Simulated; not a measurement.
# Kr⁺ in [Ar] 3d10 4s2 4p5: an all-electron calculation

Wanted: eigenvalues, radial structure and energy terms of the krypton ion Kr+.

Program: a radial shooting solver on a logarithmic mesh, Libxc functionals. Level of theory: scalar-relativistic Kohn-Sham, SCAN, spin-polarised, spherical densities, finite nucleus; open shells are filled with parallel spins first. These are calculated values, not measurements, unless marked.

### Step 1. The atom as given

| Item | Value |
| --- | --- |
| element | krypton (Z = 36) |
| charge | +1 |
| electrons | 35 |
| configuration | [Ar] 3d10 4s2 4p5 |
| nuclear rms radius | 4.1884 fm |

Outer shells as boxes (Hund's rule):

Kr⁺
```
[Ar] core
3d [↑↓][↑↓][↑↓][↑↓][↑↓]
4s [↑↓]
4p [↑↓][↑↓][↑ ]
```

### Step 2. Self-consistent calculation

Input:

```text
Z 36
configuration [Ar] 3d10 4s2 4p5 5s0 4d0
relativity scalar-relativistic
functional scan,scan
spin polarised
nucleus finite rms 4.1884 fm
c 137.035999084
```

**Question.** What will this run give?

**Answer**, as computed:

```
                        quantity                     value
                    total energy       -2790.43795 hartree
exchange-correlation share of it                    3.47 %
                            −T/E                    1.0229
          highest occupied level       4p down, -19.366 eV
    most extended occupied level  4p down, <r> = 1.83 bohr
 radius at density 0.001 e/bohr³                 3.71 bohr
    maxima of the radial density                         3
         ionisation energy, NIST          24.360 (exp.) eV
```

**Reading.** The radial density shows 3 maxima for 4 occupied principal shells; where shells overlap, one shows as a shoulder or not at all. Relativity lifts −T/E to 1.023. Minus the highest eigenvalue, 19.366 eV, is 79 % of the tabulated ionisation energy (24.360 eV); the potential of a semilocal functional falls off too fast, so its top eigenvalue is too shallow. Open shells are spherical and high-spin; term and fine-structure splittings are not resolved.

**Sources of the measured values.**

From NIST: ionisation energy of Kr⁺ 24.3598 eV.

Timing: the run behind this took 0.21 s (wall time) on one thread (processor not recorded).
